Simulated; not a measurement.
# Ga3Sb (I4/mmm): equation of state

Aim: energy against volume of Ga3Sb in PBEsol, for its equilibrium volume and stiffness.

All numbers are computed with an electronic-structure code; they aren't measurements. Logs are shortened: lines on timing, memory, paths and dates and some standing lists are left out, and cuts for length are marked.

## Step 1: Starting point

Symmetry: I4/mmm, No. 139, tetragonal system. Conventional cell: a = 4.318 Å, b = 4.318 Å, c = 9.521 Å, α = 90.00°, β = 90.00°, γ = 90.00°. Sb (site symmetry 4/mmm) is surrounded by 12 Ga at 3.05 to 3.21 Å. Ga (site symmetry 4/mmm) is surrounded by 4 Sb at 3.05 Å and 8 Ga at 3.21 Å. Ga (site symmetry -4m2) has 8 Ga at 3.05 to 3.21 Å and 4 Sb at 3.21 Å as nearest neighbours.

The cell comes from a database or a generator and needn't be the stable form of this composition.

## Step 2: Equation of state, PBEsol

Potentials or basis: all-electron LAPW, scalar-relativistic.

No new run: the results of the series are fitted here.

What came out:

```yaml
Equilibrium_volume: "20.57 Å³/atom (rough: see the caveat)"
Bulk_modulus_at_fixed_shape_and_positions: 57 GPa (rough)
```

Energy against volume, from the lowest point:
```
volume (Å³/atom)  energy (meV/atom)
          20.855               0.00
          21.298               3.60
          21.742               9.93
          22.186              18.65
          22.630              29.47
          23.073              42.12
          23.517              56.38
```

Caveat: the minimum lies near or beyond the end of the volumes run; the cell was scaled at fixed shape and fractional positions, which overstates the stiffness of a crystal with free parameters, most of all of layers and chains. Spin-orbit coupling is left out, which matters for the levels of Sb.

The PBEsol equation of state behind this (4 atoms in its input) took 4.4 min on 2 threads of Intel Xeon Platinum 8259CL (Skylake/Cascade Lake). The host was shared with other jobs. The program was a development build.
